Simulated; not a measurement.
# SiNi3Mo2: one candidate structure, part 2 of 3

Where does SiNi3Mo2 go from the start given, structure listed in a database for this formula (P6_3/mmc, No. 194)?

DFT PBE, scalar-relativistic, plane waves, PAW.

### 3 Coarse relaxation

input.yaml reads:

```yaml
crystal:
  lattice:
    - [4.7261814935, 0.0, 0.0]
    - [-2.3630907467, 4.0929932362, 0.0]
    - [0.0, 0.0, 7.46894447]
  atoms:
    - { symbol: Si, position: [0.0, 0.0, 0.0] }
    - { symbol: Si, position: [0.0, 0.0, 0.5] }
    - { symbol: Ni, position: [0.16964896, 0.33929793, 0.75] }
    - { symbol: Ni, position: [0.66070207, 0.83035104, 0.75] }
    - { symbol: Ni, position: [0.16964896, 0.83035104, 0.75] }
    - { symbol: Ni, position: [0.83035104, 0.66070207, 0.25] }
    - { symbol: Ni, position: [0.33929793, 0.16964896, 0.25] }
    - { symbol: Ni, position: [0.83035104, 0.16964896, 0.25] }
    - { symbol: Mo, position: [0.66666667, 0.33333333, 0.93362549] }
    - { symbol: Mo, position: [0.33333333, 0.66666667, 0.06637451] }
    - { symbol: Mo, position: [0.33333333, 0.66666667, 0.43362549] }
    - { symbol: Mo, position: [0.66666667, 0.33333333, 0.56637451] }
basis:
  ecutwfc: 420
kpoints:
  mp_grid: { grid: [6, 6, 4] }
hamiltonian:
  xc: pbe
scf:
  occupations: { method: gaussian, width: 0.1 }
  lower_state_search: "off"
output:
  forces: true
  stress: true
  eigenvalues: true
relax:
  adjacent_minimum: "off"
  f_tol: 0.04
  max_steps: 70
  cell: { stress_tol: 0.4 }
```

Command:

```bash
> dft run input.yaml --threads 1 --pin off --max-ram 2560MiB --backend cpu --events-out ev --progress --plain --runs-dir out
```

Output:

```text
Warning: RAYON_NUM_THREADS=1 ignored (pool sized by the plan → 1); use --threads N
Engine: dft, aarch64-unknown-linux-gnu
Pseudopotentials: kind: paw
Pseudopotential: Si, paw, valence charge 4, recommended cutoff 420 eV (normal), Si.paw
Pseudopotential: Ni, paw, valence charge 18, recommended cutoff 420 eV (normal), Ni.paw
Pseudopotential: Mo, paw, valence charge 14, recommended cutoff 420 eV (normal), Mo.paw
Functional definition: PBE
  parameter kappa = 0.804
  parameter beta = 0.06672455060314922
  exchange = pbe_x(kappa = kappa, mu = beta*pi^2/3)
  correlation = pbe_c(beta = beta)
Crystal: 12 atoms, lattice volume = 144.481 Å³
Basis set: ecut = 420 eV, 2815 PW (Γ), exchange–correlation on 64×64×100 points (8 copies of the dense FFT grid, shifted against one another)
Bands: 104, of which v1, the nominal top of the filled ones, is band 86 counted from 1 (85 counted from 0)
Symmetry: 24 space group operations
Space group: P63/mmc (ITA 194), of the structure as read, at distance tolerance 5.2e-5 Å
k-points: 21 of 144
Non-local potential: Si, projectors of the file, l = 0: 2, l = 1: 2, l = 2: 2
Non-local potential: Ni, projectors of the file, l = 0: 3, l = 1: 2, l = 2: 3, l = 3: 1
Non-local potential: Mo, projectors of the file, l = 0: 3, l = 1: 2, l = 2: 2, l = 3: 1
PAW form: soft (Blöchl's): semilocal exchange-correlation on the pseudo side does not see the compensation charge
PAW one-centre angular grid: Si, 110 points (default); XC on 64 Gauss nodes
PAW one-centre angular grid: Ni, 590 points (default); XC on 64 Gauss nodes
PAW one-centre angular grid: Mo, 590 points (default); XC on 64 Gauss nodes
Initial density: superposition of atomic densities (neutral atoms: chi_scale 0, normalization atom), corrected by the library's trained network
Initial wavefunctions: pseudopotential atomic-orbital guess
Functional: x = pbe(κ = 0.804, μ = 0.2195149727645171), c = pbe(β = 0.06672455060314922)
SCF iter   1: F=—  HF=-56138.099156 eV  |F-HF|=—  |Δ(HF+E_count)|=         —  Δρ=1.81e-2  dr2=3.21e-1  ethr=1.77e-3  ⟨swp⟩=5.2  Hψ=7661  notcnv=0  defer=21
preconditioner: auto → Kerker (q_TF=auto, 2.809 Å⁻¹)  [metal: Δε(μ)=0.016 eV  Ē_g=5.735 eV  σ=0.100 eV  W_gap=0.09  n_scr=54 (ndim 8)  ℏωp=29.6 eV  f_vac=0.000  D(μ)=11.71/eV (n_scr^D=134)]
SCF iter   2: F=—  HF=-56138.073579 eV  |F-HF|=—  |Δ(HF+E_count)|=   2.56e-2  Δρ=5.96e-3  dr2=4.51e-2  ethr=1.87e-4  ⟨swp⟩=2.0  Hψ=2963  notcnv=0  defer=68
SCF iter   3: F=—  HF=-56138.069552 eV  |F-HF|=—  |Δ(HF+E_count)|=   4.03e-3  Δρ=1.65e-3  dr2=4.84e-3  ethr=2.62e-5  ⟨swp⟩=1.6  Hψ=2058  notcnv=0  defer=68
SCF iter   4: F=—  HF=-56138.069135 eV  |F-HF|=—  |Δ(HF+E_count)|=   4.16e-4  Δρ=3.39e-4  dr2=1.06e-4  ethr=2.81e-6  ⟨swp⟩=2.2  Hψ=3238  notcnv=0  defer=68
SCF iter   5: F=—  HF=-56138.069157 eV  |F-HF|=—  |Δ(HF+E_count)|=   2.14e-5  Δρ=1.31e-4  dr2=2.56e-5  ethr=6.18e-8  ⟨swp⟩=2.0  Hψ=3193  notcnv=0  defer=68
SCF iter   6: F=—  HF=-56138.069318 eV  |F-HF|=—  |Δ(HF+E_count)|=   1.61e-4  Δρ=2.58e-5  dr2=1.24e-6  ethr=1.49e-8  ⟨swp⟩=2.0  Hψ=2928  notcnv=0  defer=68
SCF iter   7: F=—  HF=-56138.069318 eV  |F-HF|=—  |Δ(HF+E_count)|=   7.36e-8  Δρ=1.07e-5  dr2=1.57e-7  ethr=7.21e-10  ⟨swp⟩=2.0  Hψ=3794  notcnv=0  defer=68
SCF iter   8: F=-56138.069318 eV  HF=-56138.069318 eV  |F-HF|=2.20e-9  |Δ(HF+E_count)|=   2.64e-8  Δρ=2.66e-6  dr2=4.77e-9  ethr=5.81e-11  ⟨swp⟩=8.6  Hψ=8813  notcnv=0
SCF 1 converged in 8 iterations: F = -56138.069318 eV  dr2 = 4.77e-9
relax step   1: F+E_penalty+E_count = -56138.06931827 eV  Δ(F+E_penalty+E_count) = +0.000e0 eV  max|allowed force component| = 1.622e-1 eV/Å  Δτ_max = 0.0000 Å  P = +5.216 GPa  Ω = 144.481 Å³  (8 SCF iters, dr2 threshold 1.00e-7 eV, accepted)
Crystal: 12 atoms, lattice volume = 147.201 Å³
Basis set: ecut = 420 eV, 2863 PW (Γ), exchange–correlation on 64×64×100 points (8 copies of the dense FFT grid, shifted against one another)
Initial density: handed on by an earlier stage of this run
Initial wavefunctions: those handed on with the density
iter 1 solved again at ethr=1.45e-5 eV; its pass at ethr=3.10e-3 eV (dr2=2.49e-2 eV) is discarded
SCF iter   1: F=—  HF=-56138.122699 eV  |F-HF|=—  |Δ(HF+E_count)|=         —  Δρ=2.98e-3  dr2=2.44e-2  ethr=1.45e-5  ⟨swp⟩=2.0  Hψ=9021  notcnv=0
preconditioner: auto → Kerker (q_TF=auto, 2.800 Å⁻¹)  [metal: Δε(μ)=0.011 eV  Ē_g=5.611 eV  σ=0.100 eV  W_gap=0.06  n_scr=54 (ndim 8)  ℏωp=29.4 eV  f_vac=0.000  D(μ)=12.04/eV (n_scr^D=134)]
SCF iter   2: F=—  HF=-56138.120105 eV  |F-HF|=—  |Δ(HF+E_count)|=   2.59e-3  Δρ=1.91e-3  dr2=1.03e-2  ethr=1.42e-5  ⟨swp⟩=1.0  Hψ=2184  notcnv=0
SCF iter   3: F=—  HF=-56138.118686 eV  |F-HF|=—  |Δ(HF+E_count)|=   1.42e-3  Δρ=2.45e-4  dr2=9.56e-5  ethr=6.00e-6  ⟨swp⟩=1.7  Hψ=2388  notcnv=0
SCF iter   4: F=—  HF=-56138.118862 eV  |F-HF|=—  |Δ(HF+E_count)|=   1.76e-4  Δρ=1.95e-4  dr2=5.27e-5  ethr=5.56e-8  ⟨swp⟩=2.0  Hψ=3991  notcnv=0
iter 5 did not close the SCF: its close was put off for the readings that it lacked (scf_convergence_deferred on its scf_iter line)
SCF iter   5: F=-56138.118857 eV  HF=-56138.118857 eV  |F-HF|=1.63e-7  |Δ(HF+E_count)|=   5.27e-6  Δρ=3.26e-5  dr2=7.85e-7  ethr=3.06e-8  ⟨swp⟩=2.0  Hψ=3087  notcnv=0
SCF iter   6: F=-56138.118857 eV  HF=-56138.118857 eV  |F-HF|=7.89e-8  |Δ(HF+E_count)|=   7.74e-8  Δρ=1.11e-5  dr2=1.31e-7  ethr=4.56e-10  ⟨swp⟩=3.0  Hψ=7737  notcnv=0
SCF 2 converged in 6 iterations: F = -56138.118857 eV  dr2 = 1.31e-7
relax step   2: F+E_penalty+E_count = -56138.11885692 eV  Δ(F+E_penalty+E_count) = -4.954e-2 eV  max|allowed force component| = 2.726e-2 eV/Å  Δτ_max = 0.0124 Å  P = +0.336 GPa  Ω = 147.201 Å³  energy of the carried Pulay correction = -9.566e-4 eV  (6 SCF iters, dr2 threshold 1.20e-6 eV, accepted)
Crystal: 12 atoms, lattice volume = 147.394 Å³
iter 1 solved again at ethr=1.38e-7 eV; its pass at ethr=3.10e-3 eV (dr2=2.38e-4 eV) is discarded
SCF iter   1: F=—  HF=-56138.118960 eV  |F-HF|=—  |Δ(HF+E_count)|=         —  Δρ=3.13e-4  dr2=2.30e-4  ethr=1.38e-7  ⟨swp⟩=2.0  Hψ=8315  notcnv=0
preconditioner: auto → Kerker (q_TF=auto, 2.799 Å⁻¹)  [metal: Δε(μ)=0.007 eV  Ē_g=5.623 eV  σ=0.100 eV  W_gap=0.04  n_scr=54 (ndim 8)  ℏωp=29.3 eV  f_vac=0.000  D(μ)=12.13/eV (n_scr^D=134)]
SCF iter   2: F=—  HF=-56138.119140 eV  |F-HF|=—  |Δ(HF+E_count)|=   1.79e-4  Δρ=1.89e-4  dr2=9.33e-5  ethr=1.34e-7  ⟨swp⟩=1.0  Hψ=2184  notcnv=0
SCF iter   3: F=—  HF=-56138.119126 eV  |F-HF|=—  |Δ(HF+E_count)|=   1.34e-5  Δρ=2.79e-5  dr2=1.28e-6  ethr=5.43e-8  ⟨swp⟩=2.0  Hψ=3022  notcnv=0
iter 4 did not close the SCF: its close was put off for the readings that it lacked (scf_convergence_deferred on its scf_iter line)
SCF iter   4: F=-56138.119126 eV  HF=-56138.119126 eV  |F-HF|=6.12e-8  |Δ(HF+E_count)|=   1.93e-7  Δρ=6.99e-6  dr2=8.57e-8  ethr=7.43e-10  ⟨swp⟩=2.1  Hψ=3591  notcnv=0
iter 5 did not close the SCF: its close was put off for the readings that it lacked (scf_convergence_deferred on its scf_iter line)
SCF iter   5: F=-56138.119126 eV  HF=-56138.119126 eV  |F-HF|=4.58e-9  |Δ(HF+E_count)|=   1.78e-8  Δρ=1.92e-6  dr2=6.23e-9  ethr=4.98e-11  ⟨swp⟩=2.0  Hψ=3523  notcnv=0
SCF iter   6: F=-56138.119126 eV  HF=-56138.119126 eV  |F-HF|=4.16e-9  |Δ(HF+E_count)|=  2.55e-10  Δρ=1.96e-6  dr2=4.06e-9  ethr=3.62e-12  ⟨swp⟩=1.9  Hψ=5841  notcnv=0
SCF 3 converged in 6 iterations: F = -56138.119126 eV  dr2 = 4.06e-9
relax step   3: F+E_penalty+E_count = -56138.11912600 eV  Δ(F+E_penalty+E_count) = -2.691e-4 eV  max|allowed force component| = 1.639e-2 eV/Å  Δτ_max = 0.0017 Å  P = +0.013 GPa  Ω = 147.394 Å³  energy of the carried Pulay correction = -1.024e-3 eV  (6 SCF iters, dr2 threshold 4.50e-7 eV, accepted)
Basis set: ecut = 420 eV, 2863 PW (Γ), exchange–correlation on 64×64×108 points (8 copies of the dense FFT grid, shifted against one another)
Initial wavefunctions: pseudopotential atomic-orbital guess (no wavefunctions were taken with the density)
iter 1 solved again at ethr=4.81e-7 eV; its pass at ethr=3.10e-3 eV (dr2=8.27e-4 eV) is discarded
SCF iter   1: F=—  HF=-56138.119750 eV  |F-HF|=—  |Δ(HF+E_count)|=         —  Δρ=3.92e-4  dr2=4.90e-6  ethr=4.81e-7  ⟨swp⟩=3.0  Hψ=13147  notcnv=0
preconditioner: auto → Kerker (q_TF=auto, 2.799 Å⁻¹)  [metal: Δε(μ)=0.007 eV  Ē_g=5.625 eV  σ=0.100 eV  W_gap=0.04  n_scr=54 (ndim 8)  ℏωp=29.3 eV  f_vac=0.000  D(μ)=12.14/eV (n_scr^D=134)]
SCF iter   2: F=—  HF=-56138.120019 eV  |F-HF|=—  |Δ(HF+E_count)|=   2.69e-4  Δρ=2.00e-4  dr2=1.35e-6  ethr=2.85e-9  ⟨swp⟩=2.0  Hψ=2770  notcnv=0
SCF iter   3: F=—  HF=-56138.120118 eV  |F-HF|=—  |Δ(HF+E_count)|=   9.96e-5  Δρ=6.15e-6  dr2=1.94e-8  ethr=7.83e-10  ⟨swp⟩=1.1  Hψ=2186  notcnv=0
iter 4 did not close the SCF: its close was put off for the readings that it lacked (scf_convergence_deferred on its scf_iter line)
SCF iter   4: F=-56138.120118 eV  HF=-56138.120118 eV  |F-HF|=5.38e-10  |Δ(HF+E_count)|=   2.77e-8  Δρ=1.01e-6  dr2=5.25e-10  ethr=1.13e-11  ⟨swp⟩=2.0  Hψ=3621  notcnv=0
iter 5 did not close the SCF: its close was put off for the readings that it lacked (scf_convergence_deferred on its scf_iter line)
SCF iter   5: F=-56138.120118 eV  HF=-56138.120118 eV  |F-HF|=2.26e-10  |Δ(HF+E_count)|=  6.40e-10  Δρ=4.33e-7  dr2=1.94e-10  ethr=1.00e-12  ⟨swp⟩=1.3  Hψ=2234  notcnv=0
SCF iter   6: F=-56138.120118 eV  HF=-56138.120118 eV  |F-HF|=0.00e0  |Δ(HF+E_count)|=  2.91e-11  Δρ=7.14e-8  dr2=4.67e-12  ethr=1.00e-12  ⟨swp⟩=2.0  Hψ=6217  notcnv=0
SCF 4 converged in 6 iterations: F = -56138.120118 eV  dr2 = 4.67e-12
relax step   4: F+E_penalty+E_count = -56138.12011834 eV  Δ(F+E_penalty+E_count) = -9.923e-4 eV  max|allowed force component| = 1.639e-2 eV/Å  Δτ_max = 0.0000 Å  P = +0.010 GPa  Ω = 147.394 Å³  stress off target by 4.80e-2 GPa  SCF on the basis re-selected at this cell (its energy is not comparable with the rows above)  (6 SCF iters)
basis re-selected at this cell: Δ(F+E_penalty+E_count) = -9.923e-4 eV, ΔP = -0.003 GPa vs the last step (what re-selecting the basis moved, of the pressure what is left beyond the Pulay correction that the steps carried, after the strain that the cell walked since its last selection, with what the two solves' SCF thresholds leave and, on support functions, any second-order correction that the steps lacked; it is no measure of the basis error at this ecutwfc). The dense FFT grid was sized anew with the basis: this SCF ran on 32×32×54 points, the steps before it on 32×32×50, so part of this shift can come from that change (see relax.cell in the input reference). This SCF's stress stands 4.80e-2 GPa from its target on what of the cell is left free (relax.cell.stress_tol is 4.00e-1 GPa) and its largest allowed force component is 1.64e-2 eV/Å (relax.f_tol is 4.00e-2 eV/Å): within both
SCF converged after 6 iterations
Free energy (F): -56138.120118 eV
Harris-Foulkes:  -56138.120118 eV  (|F-HF|=0.00e0)
Internal energy: -56138.059422 eV  (E = F + TS)
E sigma→0 (E₀):  -56138.089770 eV
Entropy (-TS):   -0.060697 eV (-5.058 meV/atom)
Fermi energy:    19.069483 eV
--- Per-component energies (eV) ---
  E_band       = -1856.315254
  E_kinetic    = 3549.032724
  E_local      = -27318.230472  (includes V_loc(G=0)·N_el)
  E_nonlocal   = 4410.781524
  E_hartree    = 11441.710527
  E_xc         = -1363.391872
  E_vxc        = -1679.613611  (∫ρ·V_xc dr)
  E_paw        = -23591.851950  (= ΣΔE_a)
  E_vpaw       = -3701.709422  (= ΣTr[D̂ρ^β])
  E_aug_tail   = 0.003252  (compensation charges beyond the density's cutoff)
  E_ewald      = -23266.113154
  E_smearing   = -0.060697  (= −TS)
  E_closure    = 0.000000  (closes the sum)
  Σ components = -56138.120118   (vs F -56138.120118, Δ=0.00e0)
--- Forces (eV/Å), atoms counted from 1 ---
  atom   1  Si     0.00000000    -0.00000000     0.00000000
  atom   2  Si    -0.00000000     0.00000000     0.00000000
  atom   3  Ni     0.00000000     0.01638987     0.00000000
  atom   4  Ni    -0.01419404    -0.00819493     0.00000000
  atom   5  Ni     0.01419404    -0.00819493     0.00000000
  atom   6  Ni    -0.00000000    -0.01638987     0.00000000
  atom   7  Ni     0.01419404     0.00819493     0.00000000
  atom   8  Ni    -0.01419404     0.00819493     0.00000000
  atom   9  Mo     0.00000000     0.00000000     0.00040969
  atom  10  Mo    -0.00000000    -0.00000000    -0.00040969
  atom  11  Mo    -0.00000000    -0.00000000     0.00040969
  atom  12  Mo     0.00000000     0.00000000    -0.00040969
  max |Σ_I F_I| component: 1.56e-17 eV/Å
--- Stress (GPa, compression-positive) ---
       -0.009031       0.000000       0.000000
        0.000000      -0.009031       0.000000
        0.000000       0.000000       0.047966
  P = ⅓ Tr σ = 0.0100 GPa (0.100 kbar)
--- Band table (eV; the first three rows and the last of 21) ---
  k-point 0: bands = ["-84.4463", "-84.4462", "-84.4147", "-84.4147", "-84.4147", "-84.4147", "-45.0511", "-45.0509", "-44.8747", "-44.8747", "-44.8747", "-44.8747", "-44.8185", "-44.8165", "-44.7875", "-44.7875", "-44.7874", "-44.7874", "-44.7394", "-44.7394", "-44.7394", "-44.7394", "-44.6944", "-44.6943", "-41.8113", "-41.7664", "-41.7325", "-41.6893", "-16.0249", "-16.0249", "-15.9827", "-15.9827", "-15.9674", "-15.9611", "-15.7279", "-15.7279", "-15.6841", "-15.6841", "-15.5844", "-15.5709", "8.2410", "9.8450", "11.6558", "13.4793", "13.4793", "14.2127", "14.5237", "14.7193", "14.7939", "14.8267", "14.8267", "14.8633", "14.8633", "15.1100", "15.8234", "15.9233", "15.9233", "16.0534", "16.0534", "16.0995", "16.0995", "16.3610", "16.3610", "16.7469", "16.7469", "16.8229", "17.1986", "17.4227", "17.5152", "17.5152", "17.5239", "17.5239", "17.6710", "17.6710", "17.7084", "17.7540", "17.7540", "17.7773", "17.8531", "17.8531", "18.2920", "18.2920", "18.9307", "18.9311", "19.1742", "19.1844", "19.1844", "19.1855", "19.1855", "20.3808", "20.7894", "20.7894", "20.7992", "21.3185", "21.3185", "21.8463", "21.8463", "23.3833", "23.4615", "24.0274", "24.0460", "24.0460", "24.4933", "24.4933"]
  k-point 1: bands = ["-84.4463", "-84.4463", "-84.4147", "-84.4147", "-84.4147", "-84.4147", "-45.0511", "-45.0509", "-44.8747", "-44.8747", "-44.8747", "-44.8747", "-44.8182", "-44.8168", "-44.7875", "-44.7875", "-44.7874", "-44.7874", "-44.7394", "-44.7394", "-44.7394", "-44.7394", "-44.6943", "-44.6943", "-41.8068", "-41.7775", "-41.7216", "-41.6935", "-16.0194", "-16.0194", "-15.9897", "-15.9897", "-15.9657", "-15.9612", "-15.7207", "-15.7207", "-15.6899", "-15.6899", "-15.5833", "-15.5737", "8.3972", "9.4505", "12.1450", "13.5893", "13.5893", "13.7003", "14.3368", "14.3368", "14.5618", "14.6014", "15.0711", "15.3356", "15.3356", "15.4045", "15.8761", "15.8761", "15.8775", "15.9624", "15.9624", "15.9747", "15.9747", "16.4880", "16.4880", "16.5335", "17.0085", "17.0085", "17.3431", "17.3538", "17.3538", "17.5247", "17.5247", "17.5296", "17.6576", "17.6576", "17.7183", "17.7671", "17.7940", "17.7940", "17.8037", "17.8037", "18.2596", "18.2596", "18.9308", "18.9311", "18.9773", "19.1092", "19.1092", "19.1771", "19.1771", "19.4085", "20.8132", "20.8132", "21.0246", "21.0246", "21.3782", "22.4913", "22.4913", "22.6275", "23.9244", "23.9244", "24.2584", "24.5814", "24.5814", "25.3232"]
  k-point 2: bands = ["-84.4463", "-84.4463", "-84.4147", "-84.4147", "-84.4147", "-84.4147", "-45.0510", "-45.0510", "-44.8747", "-44.8747", "-44.8747", "-44.8747", "-44.8175", "-44.8175", "-44.7875", "-44.7875", "-44.7875", "-44.7875", "-44.7394", "-44.7394", "-44.7394", "-44.7394", "-44.6943", "-44.6943", "-41.7945", "-41.7945", "-41.7053", "-41.7053", "-16.0053", "-16.0053", "-16.0053", "-16.0053", "-15.9627", "-15.9627", "-15.7045", "-15.7045", "-15.7045", "-15.7045", "-15.5794", "-15.5794", "8.8371", "8.8371", "12.9806", "12.9806", "13.8954", "13.8954", "13.8954", "13.8954", "14.4915", "14.4915", "15.4584", "15.4584", "15.6903", "15.6903", "15.6903", "15.6903", "15.8904", "15.8904", "15.8904", "15.8904", "16.1151", "16.1151", "16.8413", "16.8413", "16.8413", "16.8413", "17.4801", "17.4801", "17.4801", "17.4801", "17.6468", "17.6468", "17.7004", "17.7004", "17.7004", "17.7004", "17.7426", "17.7426", "17.9561", "17.9561", "17.9561", "17.9561", "18.7032", "18.7032", "18.9309", "18.9309", "19.1325", "19.1325", "19.1325", "19.1325", "20.8679", "20.8679", "20.8679", "20.8679", "21.9150", "21.9150", "23.3886", "23.3886", "23.3886", "23.3886", "24.8786", "24.8786", "24.8786", "24.8786"]
  k-point 20: bands = ["-84.4335", "-84.4335", "-84.4275", "-84.4275", "-84.4147", "-84.4147", "-44.9601", "-44.9601", "-44.9302", "-44.9302", "-44.8298", "-44.8298", "-44.8046", "-44.8046", "-44.8001", "-44.8001", "-44.7876", "-44.7876", "-44.7857", "-44.7857", "-44.7406", "-44.7406", "-44.7300", "-44.7300", "-41.7704", "-41.7704", "-41.7286", "-41.7286", "-16.0555", "-16.0555", "-16.0125", "-16.0125", "-15.9105", "-15.9105", "-15.7815", "-15.7815", "-15.6585", "-15.6585", "-15.5486", "-15.5486", "9.7238", "9.7238", "13.4997", "13.4997", "13.7264", "13.7264", "13.8044", "13.8044", "14.5352", "14.5352", "15.1227", "15.1227", "15.4876", "15.4876", "15.8172", "15.8172", "16.0278", "16.0278", "16.0387", "16.0387", "16.2910", "16.2910", "16.4015", "16.4015", "16.5224", "16.5224", "16.5405", "16.5405", "16.7056", "16.7056", "16.9690", "16.9690", "17.4398", "17.4398", "17.8202", "17.8202", "17.8221", "17.8221", "18.3786", "18.3786", "18.5351", "18.5351", "18.7793", "18.7793", "18.8184", "18.8184", "18.9809", "18.9809", "20.1114", "20.1114", "20.2341", "20.2341", "20.6704", "20.6704", "20.7480", "20.7480", "21.5528", "21.5528", "22.3715", "22.3715", "25.2891", "25.2891", "25.9436", "25.9436"]
--- Relaxed structure (3 steps of the walk, 3 accepted, 1 SCFs on fresh bases) ---
  F+E_penalty+E_count = -56138.12011834 eV   max|allowed force component| = 1.639e-2 eV/Å   (the final SCF, on the basis selected at the relaxed cell)
  cell:  # Å, volume = 147.3937 Å³
    - [4.7534604791445005, -2.9034093181184872e-11, -1.0841615827036249e-35]
    - [-2.3767302395471064, 4.116617530839005, 2.2911030053594602e-36]
    - [-1.7133372192625318e-35, -5.711124064208439e-36, 7.532315027042821]
  atoms:
    - { symbol: Si, position: [1.2525072495510522e-20, 1.9315059626933427e-20, 6.791759309120034e-72] }
    - { symbol: Si, position: [1.2525072495510507e-20, 1.9315059626933424e-20, 0.5] }
    - { symbol: Ni, position: [0.16940461551128116, 0.3388092310225623, 0.75] }
    - { symbol: Ni, position: [0.6611907689774377, 0.8305953844887187, 0.75] }
    - { symbol: Ni, position: [0.16940461551128116, 0.8305953844887186, 0.75] }
    - { symbol: Ni, position: [0.8305953844887188, 0.6611907689774374, 0.25] }
    - { symbol: Ni, position: [0.33880923102256233, 0.16940461551128114, 0.25] }
    - { symbol: Ni, position: [0.830595384488719, 0.16940461551128114, 0.25] }
    - { symbol: Mo, position: [0.6666666666666667, 0.33333333333333326, 0.9350585050636003] }
    - { symbol: Mo, position: [0.33333333333333337, 0.6666666666666666, 0.06494149493639946] }
    - { symbol: Mo, position: [0.33333333333333337, 0.6666666666666666, 0.4350585050636005] }
    - { symbol: Mo, position: [0.6666666666666667, 0.33333333333333326, 0.5649414949363996] }
```

Wall time 72 s (1 thread of Arm Neoverse V2, shared host); peak memory 0.58 GiB.

Relaxation path:

```csv
step,E - E(step 1) (eV/cell),largest force component (eV/Å),pressure (GPa),volume (Å³)
1,0.0000,0.1622,5.22,144.48
2,-0.0495,0.0273,0.34,147.20
3,-0.0498,0.0164,0.01,147.39
4,-0.0508,0.0164,0.01,147.39
```

Step 1 is the start. Step 4 repeats the geometry before it on a plane-wave basis chosen anew for that cell, so its energy need not be comparable with the rows above.

|  | before | after | change |
| --- | --- | --- | --- |
| a (Å) | 4.726 | 4.753 | +0.6 % |
| b (Å) | 4.726 | 4.753 | +0.6 % |
| c (Å) | 7.469 | 7.532 | +0.8 % |
| volume (Å³/atom) | 12.04 | 12.28 | +2.0 % |
| shortest distance (Å) | 2.321 | 2.338 | +0.7 % |
| space group (0.01 Å) | P6_3/mmc | P6_3/mmc | same |

The run keeps the 24 symmetry operations of the start, so it could not have lowered the symmetry.

[end of part 2 of 3]
